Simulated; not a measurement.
# EuCoGe3 (I4mm): the equilibrium volume

At what volume is EuCoGe3 (I4mm) free of pressure?

Program: an electronic-structure code. Level of theory: DFT PBE, scalar-relativistic, plane waves, PAW. These are calculated values, not measurements.

## Step 1: The structure to begin with

It takes space group I4mm (No. 107, tetragonal). The conventional cell has a = 4.303 Å, b = 4.303 Å, c = 9.891 Å, α = 90.00°, β = 90.00°, γ = 90.00°. Co (site symmetry 4mm) is surrounded by 5 Ge at 2.27 to 2.34 Å. Eu (site symmetry 4mm) is surrounded by 12 Ge at 3.12 to 3.30 Å and 5 Co at 3.36 to 3.43 Å. Around Ge (site symmetry 4mm) lie 1 Co at 2.27 Å. Ge (site symmetry 2mm) is surrounded by 2 Co at 2.34 Å.

Structure file:

```cif
data_structure
_symmetry_space_group_name_H-M 'I4mm'
_symmetry_Int_Tables_number 107
_cell_length_a 4.3029
_cell_length_b 4.3029
_cell_length_c 9.8913
_cell_angle_alpha 90.000
_cell_angle_beta 90.000
_cell_angle_gamma 90.000
_cell_volume 183.14
loop_
_atom_site_label
_atom_site_type_symbol
_atom_site_symmetry_multiplicity
_atom_site_Wyckoff_symbol
_atom_site_fract_x
_atom_site_fract_y
_atom_site_fract_z
_atom_site_occupancy
Co1 Co 2 a 0.50000 0.50000 0.15732 1
Eu1 Eu 2 a 0.50000 0.50000 0.49713 1
Ge1 Ge 2 a 0.00000 0.00000 0.42741 1
Ge2 Ge 4 b 0.00000 0.50000 0.25062 1
```

Starting moments: Co 1.50; Eu 7.00 μB.

## Step 2: At the starting volume (PBE, 6×6×6 mesh)

input.yaml

```yaml
crystal:
  lattice:
    - [-2.15144234, 2.15144234, 4.94564505]
    - [2.15144234, -2.15144234, 4.94564505]
    - [2.15144234, 2.15144234, -4.94564505]
  atoms:
    - { symbol: Co, position: [0.65732027, 0.65732027, 0.0], spin: 1.5 }
    - { symbol: Eu, position: [0.99712673, 0.99712673, 0.0], spin: 7.0 }
    - { symbol: Ge, position: [0.42741127, 0.42741127, 0.0] }
    - { symbol: Ge, position: [0.75062285, 0.25062285, 0.5] }
    - { symbol: Ge, position: [0.25062285, 0.75062285, 0.5] }
basis:
  ecutwfc: 420
kpoints:
  mp_grid: { grid: [6, 6, 6] }
hamiltonian:
  xc: pbe
scf:
  occupations: { method: gaussian, width: 0.1 }
  lower_state_search: "off"
output:
  forces: true
  stress: true
  eigenvalues: true
  populations: true
  hubbard: { sites: [{ species: Eu, l: f }] }
magnetization:
  spin_polarized: true
```

The run is started by

```sh
$ dft run input.yaml --threads 8 --pin off --max-ram 14336MiB --backend cpu --events-out ev --progress --plain --runs-dir out
```

The program printed:

```text
Warning: RAYON_NUM_THREADS=8 ignored (pool sized by the plan → 8); use --threads N
Eu: projections on atomic orbitals take those of the free atom [Kr 4d10] 4f7 5s2 5p6 5d0 6s2, of charge +0.00 (hamiltonian.pseudopotentials.projection_atoms); the dataset's partial waves leave at most 1.0e-3 of an orbital's norm unspanned inside its sphere
Engine: dft, aarch64-unknown-linux-gnu
Pseudopotentials: kind: paw
Pseudopotential: Co, paw, valence charge 17, recommended cutoff 420 eV (normal), Co.paw
Pseudopotential: Eu, paw, valence charge 17, recommended cutoff 420 eV (normal), Eu.paw
Pseudopotential: Ge, paw, valence charge 14, recommended cutoff 420 eV (normal), Ge.paw
Functional definition: PBE
  parameter kappa = 0.804
  parameter beta = 0.06672455060314922
  exchange = pbe_x(kappa = kappa, mu = beta*pi^2/3)
  correlation = pbe_c(beta = beta)
Crystal: 5 atoms, lattice volume = 91.568 Å³
Basis set: ecut = 420 eV, 1761 PW (Γ), exchange–correlation on 80×80×80 points (8 copies of the dense FFT grid, shifted against one another)
Bands: 51, of which v1, the nominal top of the filled ones, is band 38 counted from 1 (37 counted from 0)
Symmetry: 8 space group operations
Space group: I4mm (ITA 107), of the structure as read, at distance tolerance 4.5e-5 Å
Magnetic group: BNS 107.227 (UNI 887), of the structure as read, at distance tolerance 4.5e-5 Å
k-points: 30 of 216 (time reversal used)
Non-local potential: Co, projectors of the file, l = 0: 3, l = 1: 2, l = 2: 3, l = 3: 1
Non-local potential: Eu, projectors of the file, l = 0: 3, l = 1: 2, l = 2: 2, l = 3: 3
Non-local potential: Ge, projectors of the file, l = 0: 2, l = 1: 2, l = 2: 3, l = 3: 1
PAW form: soft (Blöchl's): semilocal exchange-correlation on the pseudo side does not see the compensation charge
PAW one-centre angular grid: Co, 590 points (default); XC on 64 Gauss nodes
PAW one-centre angular grid: Eu, 590 points (default); XC on 64 Gauss nodes
PAW one-centre angular grid: Ge, 590 points (default); XC on 64 Gauss nodes
Initial density: superposition of atomic densities (chi_scale 0.1, normalization cell)
Starting moments: Σ|m| = 8.5 μB on 2 of 5 sites
Initial wavefunctions: pseudopotential atomic-orbital guess
Functional: x = pbe(κ = 0.804, μ = 0.2195149727645171), c = pbe(β = 0.06672455060314922)
SCF iter   1: F=—  HF=-26779.684663 eV  |F-HF|=—  |Δ(HF+E_count)|=         —  Δρ=2.03e-1 (↑1.97e-1 ↓2.03e-1)  dr2=2.30e1  dr2_m=2.89e1  M=7.295 μB ∫|m|=7.483 μB  β_m=0.30  ethr=3.10e-3  ⟨swp⟩=6.7  Hψ=10789  notcnv=0
preconditioner: auto → Kerker (q_TF=auto, 2.645 Å⁻¹)  [metal: Δε(μ)=0.032 eV  Ē_g=17.201 eV  σ=0.100 eV  W_gap=0.18  n_scr=32 (ndim 8)  ℏωp=31.5 eV  f_vac=0.000  D(μ)=2.21/eV (n_scr^D=14)]
spin=Collinear: Kerker preconditioning applied to the charge; magnetization (m = ρ↑ − ρ↓) channel mixes plain (no charge-response kernel on spin).
SCF iter   2: F=—  HF=-26779.863851 eV  |F-HF|=—  |Δ(HF+E_count)|=   1.79e-1  Δρ=1.65e-1 (↑1.65e-1 ↓1.23e-1)  dr2=1.02e1  dr2_m=1.36e1  M=7.511 μB ∫|m|=7.801 μB  β_m=0.30  ethr=3.10e-3  ⟨swp⟩=3.4  Hψ=7058  notcnv=0  defer=229
SCF iter   3: F=—  HF=-26779.985710 eV  |F-HF|=—  |Δ(HF+E_count)|=   1.22e-1  Δρ=9.76e-2 (↑5.60e-2 ↓9.76e-2)  dr2=6.05e0  dr2_m=4.50e0  M=6.675 μB ∫|m|=6.952 μB  β_m=0.30  ethr=3.10e-3  ⟨swp⟩=2.5  Hψ=6514  notcnv=0  defer=218
SCF iter   4: F=—  HF=-26780.059808 eV  |F-HF|=—  |Δ(HF+E_count)|=   7.41e-2  Δρ=9.16e-2 (↑9.16e-2 ↓6.24e-2)  dr2=1.75e0  dr2_m=4.85e0  M=7.215 μB ∫|m|=7.455 μB  β_m=0.30  ethr=3.10e-3  ⟨swp⟩=2.2  Hψ=4148  notcnv=0  defer=229
SCF iter   5: F=—  HF=-26780.243589 eV  |F-HF|=—  |Δ(HF+E_count)|=   1.84e-1  Δρ=4.96e-2 (↑4.94e-2 ↓4.96e-2)  dr2=4.86e0  dr2_m=8.90e-1  M=6.885 μB ∫|m|=7.147 μB  β_m=0.30  ethr=2.30e-3  ⟨swp⟩=3.4  Hψ=6457  notcnv=0  defer=230
SCF iter   6: F=—  HF=-26780.000878 eV  |F-HF|=—  |Δ(HF+E_count)|=   2.43e-1  Δρ=4.25e-2 (↑4.25e-2 ↓3.29e-2)  dr2=1.12e-1  dr2_m=1.19e0  M=7.006 μB ∫|m|=7.262 μB  β_m=0.30  ethr=2.30e-3  ⟨swp⟩=2.5  Hψ=4466  notcnv=0  defer=230
SCF iter   7: F=—  HF=-26780.049943 eV  |F-HF|=—  |Δ(HF+E_count)|=   4.91e-2  Δρ=2.57e-2 (↑2.18e-2 ↓2.57e-2)  dr2=2.41e-2  dr2_m=4.72e-1  M=6.855 μB ∫|m|=7.099 μB  β_m=0.30  ethr=1.47e-4  ⟨swp⟩=2.4  Hψ=5165  notcnv=0  defer=230
SCF iter   8: F=—  HF=-26780.073719 eV  |F-HF|=—  |Δ(HF+E_count)|=   2.38e-2  Δρ=2.14e-2 (↑1.39e-2 ↓2.14e-2)  dr2=5.81e-2  dr2_m=2.59e-1  M=6.812 μB ∫|m|=7.043 μB  β_m=0.30  ethr=3.17e-5  ⟨swp⟩=1.6  Hψ=4127  notcnv=0  defer=230
Mixer restart at iter 8: flushing history
spin-set hold released at iteration 8 (site moments contracting): the magnetisation degrees of freedom join the quasi-Newton model from the next iteration; the mixer history was flushed
SCF iter   9: F=—  HF=-26780.098892 eV  |F-HF|=—  |Δ(HF+E_count)|=   2.52e-2  Δρ=2.42e-2 (↑2.42e-2 ↓1.27e-2)  dr2=1.28e-1  dr2_m=2.83e-1  M=6.911 μB ∫|m|=7.134 μB  β_m=0.65  ethr=3.17e-5  ⟨swp⟩=2.1  Hψ=4667  notcnv=0  defer=230
SCF iter  10: F=—  HF=-26780.229069 eV  |F-HF|=—  |Δ(HF+E_count)|=   1.30e-1  Δρ=4.42e-2 (↑4.42e-2 ↓2.85e-2)  dr2=3.59e0  dr2_m=3.44e-1  M=6.367 μB ∫|m|=6.569 μB  β_m=0.20  ethr=3.17e-5  ⟨swp⟩=2.8  Hψ=6525  notcnv=0  defer=236  recentre
SCF iter  11: F=—  HF=-26780.107706 eV  |F-HF|=—  |Δ(HF+E_count)|=   1.21e-1  Δρ=1.06e-2 (↑9.25e-3 ↓1.06e-2)  dr2=9.03e-3  dr2_m=8.03e-2  M=6.799 μB ∫|m|=7.000 μB  β_m=0.56  ethr=3.17e-5  ⟨swp⟩=2.3  Hψ=6063  notcnv=0  defer=235
SCF iter  12: F=—  HF=-26780.141438 eV  |F-HF|=—  |Δ(HF+E_count)|=   3.37e-2  Δρ=1.69e-2 (↑1.69e-2 ↓5.02e-3)  dr2=2.49e-1  dr2_m=5.88e-2  M=6.628 μB ∫|m|=6.803 μB  β_m=0.29  ethr=1.19e-5  ⟨swp⟩=2.6  Hψ=6336  notcnv=0  defer=235  recentre
SCF iter  13: F=—  HF=-26780.119732 eV  |F-HF|=—  |Δ(HF+E_count)|=   2.17e-2  Δρ=4.78e-3 (↑4.21e-3 ↓4.78e-3)  dr2=2.72e-2  dr2_m=1.11e-2  M=6.703 μB ∫|m|=6.871 μB  β_m=0.51  ethr=1.19e-5  ⟨swp⟩=2.4  Hψ=5771  notcnv=0  defer=233
SCF iter  14: F=—  HF=-26780.124760 eV  |F-HF|=—  |Δ(HF+E_count)|=   5.03e-3  Δρ=7.37e-3 (↑7.37e-3 ↓7.72e-4)  dr2=5.53e-2  dr2_m=1.08e-2  M=6.645 μB ∫|m|=6.884 μB  β_m=0.75  ethr=1.19e-5  ⟨swp⟩=2.1  Hψ=3785  notcnv=0  defer=233
SCF iter  15: F=—  HF=-26780.123129 eV  |F-HF|=—  |Δ(HF+E_count)|=   1.63e-3  Δρ=4.89e-3 (↑4.89e-3 ↓9.30e-4)  dr2=2.65e-2  dr2_m=4.80e-3  M=6.657 μB ∫|m|=6.912 μB  β_m=0.71  ethr=1.19e-5  ⟨swp⟩=1.5  Hψ=2974  notcnv=0  defer=233
SCF iter  16: F=—  HF=-26780.121819 eV  |F-HF|=—  |Δ(HF+E_count)|=   1.31e-3  Δρ=1.39e-3 (↑1.39e-3 ↓6.12e-4)  dr2=2.78e-3  dr2_m=3.88e-4  M=6.681 μB ∫|m|=6.943 μB  β_m=0.54  ethr=1.19e-5  ⟨swp⟩=1.4  Hψ=2898  notcnv=0  defer=233
SCF iter  17: F=—  HF=-26780.121719 eV  |F-HF|=—  |Δ(HF+E_count)|=   1.00e-4  Δρ=5.18e-4 (↑5.18e-4 ↓1.47e-4)  dr2=3.33e-4  dr2_m=6.38e-5  M=6.686 μB ∫|m|=6.954 μB  β_m=0.45  ethr=3.65e-6  ⟨swp⟩=1.0  Hψ=3188  notcnv=0  defer=229
SCF iter  18: F=—  HF=-26780.121706 eV  |F-HF|=—  |Δ(HF+E_count)|=   1.26e-5  Δρ=9.08e-5 (↑9.08e-5 ↓4.20e-5)  dr2=1.57e-5  dr2_m=2.51e-6  M=6.688 μB ∫|m|=6.960 μB  β_m=0.54  ethr=4.38e-7  ⟨swp⟩=1.1  Hψ=2835  notcnv=0  defer=229
SCF iter  19: F=—  HF=-26780.121709 eV  |F-HF|=—  |Δ(HF+E_count)|=   2.45e-6  Δρ=5.08e-5 (↑5.08e-5 ↓2.46e-5)  dr2=4.00e-6  dr2_m=4.89e-7  M=6.689 μB ∫|m|=6.961 μB  β_m=0.55  ethr=2.07e-8  ⟨swp⟩=2.0  Hψ=4031  notcnv=0  defer=229
SCF iter  20: F=—  HF=-26780.121709 eV  |F-HF|=—  |Δ(HF+E_count)|=   9.99e-8  Δρ=9.99e-6 (↑9.99e-6 ↓4.44e-6)  dr2=1.02e-7  dr2_m=2.42e-8  M=6.689 μB ∫|m|=6.961 μB  β_m=0.77  ethr=5.27e-9  ⟨swp⟩=1.1  Hψ=2838  notcnv=0  defer=229
SCF iter  21: F=—  HF=-26780.121709 eV  |F-HF|=—  |Δ(HF+E_count)|=   1.39e-7  Δρ=3.52e-5 (↑3.52e-5 ↓2.68e-6)  dr2=1.25e-6  dr2_m=2.55e-7  M=6.689 μB ∫|m|=6.961 μB  β_m=0.77  ethr=1.32e-10  ⟨swp⟩=11.4  Hψ=13481  notcnv=0
SCF iter  22: F=—  HF=-26780.121709 eV  |F-HF|=—  |Δ(HF+E_count)|=   6.41e-8  Δρ=1.83e-5 (↑1.83e-5 ↓7.23e-6)  dr2=4.68e-7  dr2_m=5.52e-8  M=6.689 μB ∫|m|=6.961 μB  β_m=0.89  ethr=1.34e-10  ⟨swp⟩=2.0  Hψ=3681  notcnv=0
SCF iter  23: F=-26780.121709 eV  HF=-26780.121709 eV  |F-HF|=2.04e-8  |Δ(HF+E_count)|=   1.88e-8  Δρ=3.69e-6 (↑3.69e-6 ↓2.33e-6)  dr2=2.28e-8  dr2_m=1.48e-9  M=6.689 μB ∫|m|=6.961 μB  ethr=1.32e-10  ⟨swp⟩=3.3  Hψ=9795  notcnv=0
SCF 1 converged in 23 iterations: F = -26780.121709 eV  dr2 = 2.28e-8
SCF converged after 23 iterations
Magnetization: 6.6889 μB (41.3445 up, 34.6555 down)
Absolute magnetization: 6.9598 μB (∫|ρ↑−ρ↓|, with the PAW one-centre terms)
Spin contamination: 0.1609 ħ² per cell (⟨S²⟩ above its minimum at these occupations)
Per-site moments (μB) at R_I (Å): [(-0.07631630902973502, 0.9380648539353713), (6.636964984458343, 1.2869023661970287), (-0.001798330535310606, 0.9380648539353713), (-0.011856108313689004, 0.9656744787561143), (-0.011856108313688817, 0.9656744787561143)]
Free energy (F): -26780.121709 eV
Harris-Foulkes:  -26780.121709 eV  (|F-HF|=2.04e-8)
Internal energy: -26780.108326 eV  (E = F + TS)
E sigma→0 (E₀):  -26780.115017 eV
Entropy (-TS):   -0.013382 eV (-2.676 meV/atom)
Fermi energy:    13.279450 eV
--- Per-component energies (eV) ---
  E_band       = -540.178592
  E_kinetic    = 1150.226731
  E_local      = -11805.281906  (includes V_loc(G=0)·N_el)
  E_nonlocal   = 2170.736793
  E_hartree    = 5096.769116
  E_xc         = -568.849159
  E_vxc        = -609.693812  (∫ρ·V_xc dr)
  E_paw        = -13955.903908  (= ΣΔE_a)
  E_vpaw       = -1639.719186  (= ΣTr[D̂ρ^β])
  E_aug_tail   = 0.001225  (compensation charges beyond the density's cutoff)
  E_ewald      = -8867.807218
  E_smearing   = -0.013382  (= −TS)
  E_closure    = -0.000000  (closes the sum)
  Σ components = -26780.121709   (vs F -26780.121709, Δ=0.00e0)
--- Forces (eV/Å), atoms counted from 1 ---
  atom   1  Co    -0.00000000     0.00000000    -0.00898102
  atom   2  Eu     0.00000000    -0.00000000    -0.05115904
  atom   3  Ge    -0.00000000    -0.00000000    -0.02535916
  atom   4  Ge     0.00000000     0.00000000     0.04274969
  atom   5  Ge    -0.00000000     0.00000000     0.04274969
  max |Σ_I F_I| component: 1.59e-7 eV/Å
--- Stress (GPa, compression-positive) ---
        0.837103       0.000000      -0.000000
        0.000000       0.837103       0.000000
       -0.000000       0.000000       0.797328
  P = ⅓ Tr σ = 0.8238 GPa (8.238 kbar)
--- Band table (eV; the first three rows and the last of 60) ---
  k-point 0 ↑: bands = ["-81.2160", "-44.5604", "-44.5604", "-44.4774", "-27.8321", "-11.1610", "-11.1449", "-11.1309", "-11.1309", "-11.0991", "-11.0568", "-11.0435", "-11.0385", "-11.0111", "-11.0056", "-11.0056", "-10.9958", "-10.9754", "-10.9754", "-10.9639", "-6.6211", "-6.5404", "-6.5404", "1.3187", "6.2401", "7.1664", "9.4788", "9.4788", "9.4940", "11.1727", "11.8223", "11.8888", "12.4131", "12.4131", "12.6950", "12.6950", "12.9404", "12.9404", "12.9634", "13.0144", "13.0510", "14.0644", "14.0644", "14.1414", "14.9771", "16.4900", "17.7128", "18.0556", "18.0556", "18.3557", "18.7528"]
  k-point 1 ↑: bands = ["-81.2160", "-44.5605", "-44.5605", "-44.4774", "-27.8305", "-11.1553", "-11.1298", "-11.1290", "-11.1260", "-11.1061", "-11.0506", "-11.0498", "-11.0327", "-11.0291", "-11.0072", "-11.0034", "-10.9973", "-10.9788", "-10.9788", "-10.9661", "-6.6144", "-6.5724", "-6.5664", "1.7808", "6.1656", "6.2396", "8.7807", "10.0556", "10.1638", "11.5322", "11.5974", "11.7391", "11.9452", "12.2851", "12.5716", "12.8079", "12.9298", "12.9329", "12.9971", "13.0037", "13.0516", "13.1361", "13.7183", "15.4818", "15.8516", "15.9692", "17.1485", "17.9706", "18.2581", "18.7037", "19.0894"]
  k-point 2 ↑: bands = ["-81.2160", "-44.5607", "-44.5607", "-44.4773", "-27.8274", "-11.1444", "-11.1292", "-11.1189", "-11.1187", "-11.0986", "-11.0655", "-11.0628", "-11.0320", "-11.0235", "-11.0090", "-11.0020", "-10.9987", "-10.9901", "-10.9794", "-10.9670", "-6.6297", "-6.6188", "-6.5990", "3.0077", "5.1025", "5.7556", "8.3449", "9.8236", "10.2288", "10.6201", "11.3919", "11.6726", "11.8208", "12.3206", "12.4470", "12.8775", "12.9340", "12.9369", "12.9596", "12.9767", "12.9981", "13.0283", "14.7680", "15.9905", "16.0794", "17.5395", "17.6966", "17.9894", "18.1811", "18.6172", "19.2005"]
  k-point 29 ↓: bands = ["-81.3017", "-44.6357", "-44.6357", "-44.5790", "-24.8414", "-11.1647", "-11.1467", "-11.1365", "-11.1365", "-11.1016", "-11.0614", "-11.0436", "-11.0393", "-11.0136", "-11.0093", "-11.0093", "-10.9973", "-10.9740", "-10.9740", "-10.9659", "-4.5172", "-4.3309", "-4.3309", "2.1328", "4.6520", "6.9216", "9.8346", "9.8346", "10.3503", "11.7493", "11.7493", "11.8576", "12.1451", "13.3861", "15.0515", "15.0564", "15.0564", "15.6426", "15.8810", "16.7300", "16.8262", "16.8262", "17.1641", "17.2685", "17.2685", "17.3947", "17.6479", "17.7351", "17.7351", "18.1535", "18.8891"]
--- Löwdin populations: 5 sites ---
  site symbol       q [e]    m [muB]
     0     Co     16.5543    -0.0787
     1     Eu     17.1317     6.8328
     2     Ge     14.0146    -0.0120
     3     Ge     14.0403    -0.0282
     4     Ge     14.0403    -0.0282
  spilling = 0.002880 (of n_electrons = 76.000000)
--- Occupation matrices: 1 shell (Löwdin-built; ε = 2.00e-2, provisional) ---
  Eu1 f_4F: site group C4v (4mm)
  Eu1 f_4F up     Tr n = 6.7139  λ = 0.928 0.949 0.953 0.953 0.960 0.986 0.986  [z3 1.00 A1(1.00) | 4× z(x2-y2) 0.25 E(0.50) | 2× xz2 0.41 E(1.00)]
  Eu1 f_4F dn     Tr n = 0.0456  λ = 0.004 0.004 0.006 0.007 0.007 0.007 0.009  [7× z3 0.14 E(0.57)]
  Tr n, λ and their labels are of the run-group-symmetrised matrices; stabiliser: 8 of 16 elements of G0×{1,Θ} (closed), max defect 2.6e-15 at τ = 4.2e-3
```

Wall time 12 s (8 threads of Arm Neoverse V2, shared host); peak memory 0.4 GiB.

In short: volume 18.314 Å³/atom, pressure 0.82 GPa, no gap, spin moments in the atoms' spheres Co -0.08; Eu 6.64 μB.

(Continued in part 2 of 2.)
